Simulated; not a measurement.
# B: one candidate of a structure search, part 2 of 3

The task: take a trial cell of B to zero force and stress.

DFT PBE, scalar-relativistic, plane waves, PAW. The steps go on from the part before.

## 4. Full relaxation

The end of the coarse run is made exact in the group found at a tolerance of 0.06 Å and reduced to its primitive cell.

input.yaml

```yaml
crystal:
  lattice:
    - [2.4034936068, -3.0453207815, 0.0]
    - [2.4034936068, 3.0453207815, 0.0]
    - [0.0, 0.0, 4.7812286453]
  atoms:
    - { symbol: B, position: [0.6733333848, 0.9317525052, 0.4356441199] }
    - { symbol: B, position: [0.9317525052, 0.6733333848, 0.9356441199] }
    - { symbol: B, position: [0.3266666152, 0.0682474948, 0.9356441199] }
    - { symbol: B, position: [0.6733333848, 0.9317525052, 0.0643558801] }
    - { symbol: B, position: [0.3266666152, 0.0682474948, 0.5643558801] }
    - { symbol: B, position: [0.0682474948, 0.3266666152, 0.4356441199] }
    - { symbol: B, position: [0.9317525052, 0.6733333848, 0.5643558801] }
    - { symbol: B, position: [0.0682474948, 0.3266666152, 0.0643558801] }
basis:
  ecutwfc: 420
kpoints:
  mp_grid: { grid: [10, 10, 8] }
hamiltonian:
  xc: pbe
scf:
  occupations: { method: gaussian, width: 0.1 }
output:
  forces: true
  stress: true
  eigenvalues: true
  write_density: true
  write_potential: true
  elf: true
  volumetric_format: npy
relax:
  adjacent_minimum: "off"
  f_tol: 0.01
  max_steps: 80
  cell: { stress_tol: 0.05 }
```

On the command line:

```bash
> dft run input.yaml --threads 1 --pin off --max-ram 2560MiB --backend cpu --events-out ev --progress --plain --runs-dir out
```

What it wrote:

```text
Warning: RAYON_NUM_THREADS=1 ignored (pool sized by the plan → 1); use --threads N
Engine: dft, aarch64-unknown-linux-gnu
Pseudopotentials: kind: paw
Pseudopotential: B, paw, valence charge 3, recommended cutoff 420 eV (normal), B.paw
Functional definition: PBE
  parameter kappa = 0.804
  parameter beta = 0.06672455060314922
  exchange = pbe_x(kappa = kappa, mu = beta*pi^2/3)
  correlation = pbe_c(beta = beta)
Crystal: 8 atoms, lattice volume = 69.992 Å³
Basis set: ecut = 420 eV, 1361 PW (Γ), exchange–correlation on 54×54×64 points (8 copies of the dense FFT grid, shifted against one another)
Bands: 20, of which v1, the nominal top of the filled ones, is band 12 counted from 1 (11 counted from 0)
Symmetry: 8 space group operations
Space group: Cmcm (ITA 63), of the structure as read, at distance tolerance 4.1e-5 Å
k-points: 155 of 800
Non-local potential: B, projectors of the file, l = 0: 2, l = 1: 2, l = 2: 1
PAW form: soft (Blöchl's): semilocal exchange-correlation on the pseudo side does not see the compensation charge
PAW one-centre angular grid: B, 110 points (default); XC on 64 Gauss nodes
Initial density: superposition of atomic densities (neutral atoms: chi_scale 0, normalization atom), corrected by the library's trained network
Initial wavefunctions: pseudopotential atomic-orbital guess
Functional: x = pbe(κ = 0.804, μ = 0.2195149727645171), c = pbe(β = 0.06672455060314922)
SCF iter   1: F=—  HF=-1240.455061 eV  |F-HF|=—  |Δ(HF+E_count)|=         —  Δρ=5.49e-3  dr2=1.20e-2  ethr=1.77e-3  ⟨swp⟩=6.0  Hψ=16803  notcnv=0  defer=29
preconditioner: auto → Kerker (q_TF=auto, 2.283 Å⁻¹)  [metal: Δε(μ)=0.014 eV  Ē_g=9.641 eV  σ=0.100 eV  W_gap=0.08  n_scr=16 (ndim 8)  ℏωp=21.7 eV  f_vac=0.000  D(μ)=1.95/eV (n_scr^D=16)]
SCF iter   2: F=—  HF=-1240.455521 eV  |F-HF|=—  |Δ(HF+E_count)|=   4.60e-4  Δρ=3.24e-3  dr2=4.50e-3  ethr=4.99e-5  ⟨swp⟩=1.1  Hψ=4370  notcnv=0  defer=35
SCF iter   3: F=—  HF=-1240.455391 eV  |F-HF|=—  |Δ(HF+E_count)|=   1.29e-4  Δρ=2.78e-4  dr2=5.28e-5  ethr=1.88e-5  ⟨swp⟩=2.0  Hψ=4420  notcnv=0  defer=35
SCF iter   4: F=—  HF=-1240.455420 eV  |F-HF|=—  |Δ(HF+E_count)|=   2.81e-5  Δρ=6.60e-5  dr2=4.41e-6  ethr=2.20e-7  ⟨swp⟩=2.3  Hψ=4513  notcnv=0  defer=35
SCF iter   5: F=—  HF=-1240.455422 eV  |F-HF|=—  |Δ(HF+E_count)|=   2.93e-6  Δρ=1.77e-5  dr2=3.09e-7  ethr=1.84e-8  ⟨swp⟩=2.5  Hψ=4537  notcnv=0  defer=35
SCF iter   6: F=-1240.455423 eV  HF=-1240.455423 eV  |F-HF|=9.90e-9  |Δ(HF+E_count)|=   3.32e-7  Δρ=3.94e-6  dr2=1.16e-8  ethr=4.17e-10  ⟨swp⟩=12.2  Hψ=20933  notcnv=0
SCF 1 converged in 6 iterations: F = -1240.455423 eV  dr2 = 1.16e-8
relax step   1: F+E_penalty+E_count = -1240.45542283 eV  Δ(F+E_penalty+E_count) = +0.000e0 eV  max|allowed force component| = 4.593e-2 eV/Å  Δτ_max = 0.0000 Å  P = +0.236 GPa  Ω = 69.992 Å³  (6 SCF iters, dr2 threshold 1.00e-7 eV, accepted)
Crystal: 8 atoms, lattice volume = 70.058 Å³
Basis set: ecut = 420 eV, 1373 PW (Γ), exchange–correlation on 54×54×64 points (8 copies of the dense FFT grid, shifted against one another)
Initial density: handed on by an earlier stage of this run
Initial wavefunctions: those handed on with the density
iter 1 solved again at ethr=6.40e-7 eV; its pass at ethr=3.10e-3 eV (dr2=1.54e-4 eV) is discarded
SCF iter   1: F=—  HF=-1240.456490 eV  |F-HF|=—  |Δ(HF+E_count)|=         —  Δρ=5.09e-4  dr2=1.75e-4  ethr=6.40e-7  ⟨swp⟩=2.2  Hψ=17122  notcnv=0
preconditioner: auto → Kerker (q_TF=auto, 2.282 Å⁻¹)  [metal: Δε(μ)=0.012 eV  Ē_g=9.636 eV  σ=0.100 eV  W_gap=0.07  n_scr=16 (ndim 8)  ℏωp=21.7 eV  f_vac=0.000  D(μ)=1.91/eV (n_scr^D=16)]
SCF iter   2: F=—  HF=-1240.456449 eV  |F-HF|=—  |Δ(HF+E_count)|=   4.15e-5  Δρ=2.63e-4  dr2=4.82e-5  ethr=6.40e-7  ⟨swp⟩=1.0  Hψ=3100  notcnv=0
iter 3 did not close the SCF: its close was put off for the readings that it lacked (scf_convergence_deferred on its scf_iter line)
SCF iter   3: F=-1240.456433 eV  HF=-1240.456433 eV  |F-HF|=5.71e-8  |Δ(HF+E_count)|=   1.57e-5  Δρ=2.74e-5  dr2=4.38e-7  ethr=2.01e-7  ⟨swp⟩=2.1  Hψ=4922  notcnv=0
iter 4 did not close the SCF: its close was put off for the readings that it lacked (scf_convergence_deferred on its scf_iter line)
SCF iter   4: F=-1240.456433 eV  HF=-1240.456433 eV  |F-HF|=5.75e-9  |Δ(HF+E_count)|=   7.89e-8  Δρ=3.92e-6  dr2=1.11e-8  ethr=1.83e-9  ⟨swp⟩=2.1  Hψ=4871  notcnv=0
iter 5 did not close the SCF: its close was put off for the readings that it lacked (scf_convergence_deferred on its scf_iter line)
SCF iter   5: F=-1240.456433 eV  HF=-1240.456433 eV  |F-HF|=6.89e-10  |Δ(HF+E_count)|=   6.51e-9  Δρ=1.15e-6  dr2=9.94e-10  ethr=4.61e-11  ⟨swp⟩=2.6  Hψ=5085  notcnv=0
SCF iter   6: F=-1240.456433 eV  HF=-1240.456433 eV  |F-HF|=1.43e-11  |Δ(HF+E_count)|=  8.34e-10  Δρ=1.66e-7  dr2=1.54e-11  ethr=4.14e-12  ⟨swp⟩=4.8  Hψ=14967  notcnv=0
the search or the solves at the SCF's close seem to have found levels that the self-consistency loop had missed (the run counts 1). By its estimate they hold under 1e-12 electrons; where the run keeps them, the occupations were computed again with them
SCF 2 converged in 6 iterations: F = -1240.456433 eV  dr2 = 1.54e-11
relax step   2: F+E_penalty+E_count = -1240.45643299 eV  Δ(F+E_penalty+E_count) = -1.010e-3 eV  max|allowed force component| = 2.958e-2 eV/Å  Δτ_max = 0.0007 Å  P = +0.099 GPa  Ω = 70.058 Å³  energy of the carried Pulay correction = -1.121e-4 eV  (6 SCF iters, dr2 threshold 8.00e-7 eV, accepted)
Crystal: 8 atoms, lattice volume = 70.121 Å³
iter 1 solved again at ethr=6.37e-7 eV; its pass at ethr=3.10e-3 eV (dr2=1.53e-4 eV) is discarded
SCF iter   1: F=—  HF=-1240.456688 eV  |F-HF|=—  |Δ(HF+E_count)|=         —  Δρ=4.99e-4  dr2=1.68e-4  ethr=6.37e-7  ⟨swp⟩=2.8  Hψ=16647  notcnv=0
preconditioner: auto → Kerker (q_TF=auto, 2.282 Å⁻¹)  [metal: Δε(μ)=0.015 eV  Ē_g=9.630 eV  σ=0.100 eV  W_gap=0.08  n_scr=16 (ndim 8)  ℏωp=21.7 eV  f_vac=0.000  D(μ)=1.88/eV (n_scr^D=16)]
SCF iter   2: F=—  HF=-1240.456645 eV  |F-HF|=—  |Δ(HF+E_count)|=   4.25e-5  Δρ=2.55e-4  dr2=4.54e-5  ethr=6.37e-7  ⟨swp⟩=1.0  Hψ=3100  notcnv=0
SCF iter   3: F=—  HF=-1240.456629 eV  |F-HF|=—  |Δ(HF+E_count)|=   1.60e-5  Δρ=2.14e-5  dr2=3.06e-7  ethr=1.89e-7  ⟨swp⟩=2.1  Hψ=4888  notcnv=0
iter 4 did not close the SCF: its close was put off for the readings that it lacked (scf_convergence_deferred on its scf_iter line)
SCF iter   4: F=-1240.456629 eV  HF=-1240.456629 eV  |F-HF|=5.78e-9  |Δ(HF+E_count)|=   3.94e-8  Δρ=3.72e-6  dr2=1.14e-8  ethr=1.28e-9  ⟨swp⟩=2.1  Hψ=4960  notcnv=0
iter 5 did not close the SCF: its close was put off for the readings that it lacked (scf_convergence_deferred on its scf_iter line)
SCF iter   5: F=-1240.456629 eV  HF=-1240.456629 eV  |F-HF|=5.27e-10  |Δ(HF+E_count)|=   6.79e-9  Δρ=8.68e-7  dr2=5.31e-10  ethr=4.73e-11  ⟨swp⟩=2.8  Hψ=5194  notcnv=0
SCF iter   6: F=-1240.456629 eV  HF=-1240.456629 eV  |F-HF|=1.36e-11  |Δ(HF+E_count)|=  6.18e-10  Δρ=1.46e-7  dr2=1.22e-11  ethr=2.21e-12  ⟨swp⟩=4.4  Hψ=14526  notcnv=0
SCF 3 converged in 6 iterations: F = -1240.456629 eV  dr2 = 1.22e-11
relax step   3: F+E_penalty+E_count = -1240.45662932 eV  Δ(F+E_penalty+E_count) = -1.963e-4 eV  max|allowed force component| = 1.536e-2 eV/Å  Δτ_max = 0.0007 Å  P = +0.007 GPa  Ω = 70.121 Å³  energy of the carried Pulay correction = -2.182e-4 eV  (6 SCF iters, dr2 threshold 2.96e-7 eV, accepted)
[... 11 lines left out ...]
relax step   4: F+E_penalty+E_count = -1240.45674286 eV  Δ(F+E_penalty+E_count) = -1.135e-4 eV  max|allowed force component| = 7.302e-3 eV/Å  Δτ_max = 0.0027 Å  P = +0.020 GPa  Ω = 70.087 Å³  energy of the carried Pulay correction = -1.614e-4 eV  (6 SCF iters, accepted)
[... 11 lines left out ...]
relax step   5: F+E_penalty+E_count = -1240.45670133 eV  Δ(F+E_penalty+E_count) = +4.153e-5 eV  max|allowed force component| = 1.167e-3 eV/Å  Δτ_max = 0.0012 Å  P = +0.002 GPa  Ω = 70.129 Å³  energy of the carried Pulay correction = -2.314e-4 eV  (6 SCF iters, accepted)
[... 15 lines left out ...]
relax step   6: F+E_penalty+E_count = -1240.45687957 eV  Δ(F+E_penalty+E_count) = -1.782e-4 eV  max|allowed force component| = 1.181e-3 eV/Å  Δτ_max = 0.0000 Å  P = +0.005 GPa  Ω = 70.129 Å³  stress off target by 7.11e-2 GPa  SCF on the basis re-selected at this cell (its energy is not comparable with the rows above)  (7 SCF iters)
[... 13 lines left out ...]
relax step   7: F+E_penalty+E_count = -1240.45690194 eV  Δ(F+E_penalty+E_count) = -2.236e-5 eV  max|allowed force component| = 3.607e-3 eV/Å  Δτ_max = 0.0005 Å  P = -0.021 GPa  Ω = 70.106 Å³  energy of the carried Pulay correction = +1.784e-5 eV  (6 SCF iters, accepted)
[... 13 lines left out ...]
relax step   8: F+E_penalty+E_count = -1240.45691696 eV  Δ(F+E_penalty+E_count) = -1.503e-5 eV  max|allowed force component| = 2.171e-4 eV/Å  Δτ_max = 0.0002 Å  P = +0.001 GPa  Ω = 70.101 Å³  energy of the carried Pulay correction = +2.930e-5 eV  (6 SCF iters, accepted)
iter 1 solved again at ethr=1.45e-8 eV; its pass at ethr=3.10e-3 eV (dr2=3.47e-6 eV) is discarded
SCF iter   1: F=—  HF=-1240.456887 eV  |F-HF|=—  |Δ(HF+E_count)|=         —  Δρ=2.05e-6  dr2=4.10e-10  ethr=1.45e-8  ⟨swp⟩=3.4  Hψ=25445  notcnv=0
preconditioner: auto → Kerker (q_TF=auto, 2.282 Å⁻¹)  [metal: Δε(μ)=0.009 eV  Ē_g=9.631 eV  σ=0.100 eV  W_gap=0.05  n_scr=16 (ndim 8)  ℏωp=21.7 eV  f_vac=0.000  D(μ)=1.93/eV (n_scr^D=16)]
SCF iter   2: F=—  HF=-1240.456889 eV  |F-HF|=—  |Δ(HF+E_count)|=   1.96e-6  Δρ=1.02e-6  dr2=9.45e-11  ethr=1.71e-12  ⟨swp⟩=3.1  Hψ=6549  notcnv=0
iter 3 did not close the SCF: its close was put off for the readings that it lacked (scf_convergence_deferred on its scf_iter line)
SCF iter   3: F=-1240.456889 eV  HF=-1240.456889 eV  |F-HF|=1.96e-10  |Δ(HF+E_count)|=  6.48e-10  Δρ=5.01e-7  dr2=2.38e-11  ethr=1.00e-12  ⟨swp⟩=1.8  Hψ=4089  notcnv=0
iter 4 did not close the SCF: its close was put off for the readings that it lacked (scf_convergence_deferred on its scf_iter line)
SCF iter   4: F=-1240.456889 eV  HF=-1240.456889 eV  |F-HF|=2.27e-13  |Δ(HF+E_count)|=  2.04e-10  Δρ=1.69e-8  dr2=1.56e-13  ethr=1.00e-12  ⟨swp⟩=1.6  Hψ=3948  notcnv=0
iter 5 did not close the SCF: its close was put off for the readings that it lacked (scf_convergence_deferred on its scf_iter line)
SCF iter   5: F=-1240.456889 eV  HF=-1240.456889 eV  |F-HF|=4.55e-13  |Δ(HF+E_count)|=  9.09e-13  Δρ=3.31e-9  dr2=1.14e-14  ethr=1.00e-12  ⟨swp⟩=1.0  Hψ=3100  notcnv=0
iter 6 did not close the SCF: its close was put off for the readings that it lacked (scf_convergence_deferred on its scf_iter line)
SCF iter   6: F=-1240.456889 eV  HF=-1240.456889 eV  |F-HF|=2.27e-13  |Δ(HF+E_count)|=  6.82e-13  Δρ=1.15e-9  dr2=1.14e-15  ethr=1.00e-12  ⟨swp⟩=1.0  Hψ=3100  notcnv=0
SCF iter   7: F=-1240.456889 eV  HF=-1240.456889 eV  |F-HF|=4.55e-13  |Δ(HF+E_count)|=  2.27e-13  Δρ=2.42e-10  dr2=2.96e-17  ethr=1.00e-12  ⟨swp⟩=2.3  Hψ=8560  notcnv=0
SCF 9 converged in 7 iterations: F = -1240.456889 eV  dr2 = 2.96e-17
relax step   9: F+E_penalty+E_count = -1240.45688864 eV  Δ(F+E_penalty+E_count) = +2.833e-5 eV  max|allowed force component| = 2.366e-4 eV/Å  Δτ_max = 0.0000 Å  P = +0.001 GPa  Ω = 70.101 Å³  stress off target by 2.52e-3 GPa  SCF on the basis re-selected at this cell (its energy is not comparable with the rows above)  (7 SCF iters)
basis re-selected at this cell: Δ(F+E_penalty+E_count) = +2.833e-5 eV, ΔP = -0.000 GPa vs the last step (what re-selecting the basis moved, of the pressure what is left beyond the Pulay correction that the steps carried, after the strain that the cell walked since its last selection, with what the two solves' SCF thresholds leave and, on support functions, any second-order correction that the steps lacked; it is no measure of the basis error at this ecutwfc). This SCF's stress stands 2.52e-3 GPa from its target on what of the cell is left free (relax.cell.stress_tol is 5.00e-2 GPa) and its largest allowed force component is 2.37e-4 eV/Å (relax.f_tol is 1.00e-2 eV/Å): within both
SCF converged after 7 iterations
Free energy (F): -1240.456889 eV
Harris-Foulkes:  -1240.456889 eV  (|F-HF|=4.55e-13)
Internal energy: -1240.447263 eV  (E = F + TS)
E sigma→0 (E₀):  -1240.452076 eV
Entropy (-TS):   -0.009626 eV (-1.203 meV/atom)
Fermi energy:    6.243896 eV
--- Per-component energies (eV) ---
  E_band       = 29.011137
  E_kinetic    = 367.302817
  E_local      = -233.634683  (includes V_loc(G=0)·N_el)
  E_nonlocal   = 102.291631
  E_hartree    = 54.811983
  E_xc         = -249.567667
  E_vxc        = -295.059543  (∫ρ·V_xc dr)
  E_paw        = -628.874554  (= ΣΔE_a)
  E_vpaw       = -21.513033  (= ΣTr[D̂ρ^β])
  E_aug_tail   = -0.000018  (compensation charges beyond the density's cutoff)
  E_ewald      = -652.776771
  E_smearing   = -0.009626  (= −TS)
  E_closure    = 0.000000  (closes the sum)
  Σ components = -1240.456889   (vs F -1240.456889, Δ=0.00e0)
--- Forces (eV/Å), atoms counted from 1 ---
  atom   1  B     -0.00023664    -0.00007408     0.00013136
  atom   2  B     -0.00023664     0.00007408     0.00013136
  atom   3  B      0.00023664     0.00007408     0.00013136
  atom   4  B     -0.00023664    -0.00007408    -0.00013136
  atom   5  B      0.00023664     0.00007408    -0.00013136
  atom   6  B      0.00023664    -0.00007408     0.00013136
  atom   7  B     -0.00023664     0.00007408    -0.00013136
  atom   8  B      0.00023664    -0.00007408    -0.00013136
  max |Σ_I F_I| component: 4.16e-17 eV/Å
--- Stress (GPa, compression-positive) ---
        0.001170       0.000000      -0.000000
        0.000000      -0.000513      -0.000000
       -0.000000      -0.000000       0.002517
  P = ⅓ Tr σ = 0.0011 GPa (0.011 kbar)
--- Band table (eV; the first three rows and the last of 155) ---
  k-point 0: bands = ["-6.9328", "-2.2190", "-1.6998", "0.4748", "0.7191", "1.4655", "2.6986", "4.2601", "4.4991", "4.5412", "4.5454", "5.2611", "5.5440", "6.1666", "7.6434", "8.4443", "11.0660", "13.1014", "13.3321", "13.7986"]
  k-point 1: bands = ["-6.8525", "-3.1101", "-0.7121", "0.5444", "0.7889", "1.5404", "2.7858", "3.7258", "3.9814", "4.3876", "4.4567", "5.8239", "6.0711", "6.0756", "7.5311", "8.2703", "11.1407", "13.1638", "13.5450", "13.6799"]
  k-point 2: bands = ["-6.6122", "-4.0944", "0.5335", "0.7513", "0.9957", "1.7598", "2.9551", "3.0189", "3.2136", "4.0378", "4.1365", "5.9722", "6.6463", "6.8466", "7.0665", "7.8339", "11.3521", "13.0690", "13.3487", "14.6271"]
  k-point 154: bands = ["-3.6073", "-3.6073", "-2.0731", "-2.0731", "-0.8517", "-0.8517", "1.8905", "1.8905", "4.7396", "4.7396", "6.4564", "6.4564", "7.3448", "7.3448", "10.1527", "10.1527", "13.4589", "13.4589", "15.2534", "15.2534"]
--- Relaxed structure (7 steps of the walk, 7 accepted, 2 SCFs on fresh bases) ---
  F+E_penalty+E_count = -1240.45688864 eV   max|allowed force component| = 2.366e-4 eV/Å   (the final SCF, on the basis selected at the relaxed cell)
  cell:  # Å, volume = 70.1006 Å³
    - [2.4087979356499054, -3.0495269083338474, -1.4084917412265772e-33]
    - [2.4087979356499054, 3.0495269083338474, 3.4303038196012985e-33]
    - [2.0109780606841315e-33, 3.798514114625582e-33, 4.77154035882294]
  atoms:
    - { symbol: B, position: [0.6729900708409265, 0.9315997991002017, 0.43535567798404806] }
    - { symbol: B, position: [0.9315997991002017, 0.6729900708409265, 0.9353556779840478] }
    - { symbol: B, position: [0.3270099291590738, 0.06840020089979851, 0.9353556779840478] }
    - { symbol: B, position: [0.6729900708409265, 0.9315997991002017, 0.06464432201595198] }
    - { symbol: B, position: [0.3270099291590738, 0.06840020089979851, 0.5646443220159519] }
    - { symbol: B, position: [0.06840020089979851, 0.3270099291590738, 0.43535567798404806] }
    - { symbol: B, position: [0.9315997991002017, 0.6729900708409265, 0.5646443220159519] }
    - { symbol: B, position: [0.06840020089979851, 0.3270099291590738, 0.06464432201595198] }
```

Run time: 1.9 min. Hardware: 1 thread of Arm Neoverse V1, shared host; peak memory 0.45 GiB.

The steps of the relaxation:

| step | energy from step 1 (eV/cell) | largest force component (eV/Å) | pressure (GPa) | volume (Å³) |
| --- | --- | --- | --- | --- |
| 1 | 0.0000 | 0.0459 | 0.24 | 69.99 |
| 2 | -0.0010 | 0.0296 | 0.10 | 70.06 |
| 3 | -0.0012 | 0.0154 | 0.01 | 70.12 |
| 4 | -0.0013 | 0.0073 | 0.02 | 70.09 |
| 5 | -0.0013 | 0.0012 | 0.00 | 70.13 |
| 6 | -0.0015 | 0.0012 | 0.00 | 70.13 |
| 7 | -0.0015 | 0.0036 | -0.02 | 70.11 |
| 8 | -0.0015 | 0.0002 | 0.00 | 70.10 |
| 9 | -0.0015 | 0.0002 | 0.00 | 70.10 |

Step 1 is the start. Steps 6, 9 each repeat the geometry before them on a plane-wave basis chosen anew, so the energy can jump there without any move.

Lengths and angles in the start's conventional setting:

|  | before | after | change |
| --- | --- | --- | --- |
| a (Å) | 4.807 | 4.818 | +0.2 % |
| b (Å) | 6.091 | 6.099 | +0.1 % |
| c (Å) | 4.781 | 4.772 | -0.2 % |
| volume (Å³/atom) | 8.75 | 8.76 | +0.2 % |
| shortest distance (Å) | 1.673 | 1.674 | +0.1 % |
| space group (0.01 Å) | Cmcm | Cmcm | same |

The run keeps the 8 symmetry operations of the start, so it could not have lowered the symmetry.

The maps below are laid out on this run's own conventional cell (a, b, c = 4.818, 6.099, 4.772 Å).

Density in a lattice plane of the grid's cell (edges 4.82 and 4.77 Å, at 0.129 of the third edge), which holds B.

Ten even steps from '0' (0.04 e/Å³) to '9' (0.76 e/Å³):
```
345677764210001246777654
223345432110001123454332
111222221100000112222211
000111110000000001111100
000001100000000000110000
000111110000000001111100
111222221100000112222211
223345432110001123454332
345677764210001246777654
556777875311011357877765
667744675321012357644776
667755675311011357655776
567889874210001247898876
456899864210001246899865
446799864210001246899764
456899864210001246899865
567889874210001247898876
667755675311011357655776
667744675321012357644776
556777875311011357877765
```
Columns run along the first of these edges and rows up along the second, over one cell in 24 and 20 even steps from the bottom left corner. Atoms in the plane (fractional): B at (0.80, 0.44), B at (0.80, 0.06), B at (0.20, 0.44), B at (0.20, 0.06).

ELF in the same plane.

Ten even steps from ' ' (0.01) to '@' (0.88):
```
**++++==--==++****++--..  ..--++****++==--==++++
--======++++++++++--::      ::--++++++++++======
....::----------::....      ....::----------::..
      ............              ............    
                                                
      ............              ............    
....::----------::....      ....::----------::..
--======++++++++++--::      ::--++++++++++======
**++++==--==++****++--..  ..--++****++==--==++++
####++::    ::==++++--......--++++==::    ::++##
####==..      ::++++--......--++++::      ..==##
####==..      ::++++--..  ..--++++::      ..==##
####**==----==++**++--..  ..--++**++==----==**##
****##%%%%%%%%%%##++--..  ..--++##%%%%%%%%%%##**
****##@@@@@@@@@@%%++::      ::++%%@@@@@@@@@@##**
****##%%%%%%%%%%##++--..  ..--++##%%%%%%%%%%##**
####**==----==++**++--..  ..--++**++==----==**##
####==..      ::++++--..  ..--++++::      ..==##
####==..      ::++++--......--++++::      ..==##
####++::    ::==++++--......--++++==::    ::++##
```
Columns run along the first of these edges and rows up along the second, over one cell in 24 and 20 even steps from the bottom left corner. Atoms in the plane (fractional): B at (0.80, 0.44), B at (0.80, 0.06), B at (0.20, 0.44), B at (0.20, 0.06).

Both are smooth fields of the valence electrons: close to the nuclei they are not physical.

The highest ELF values outside the cores: 0.96 on the B–B line, 0.8 Å from B.

[end of part 2 of 3]
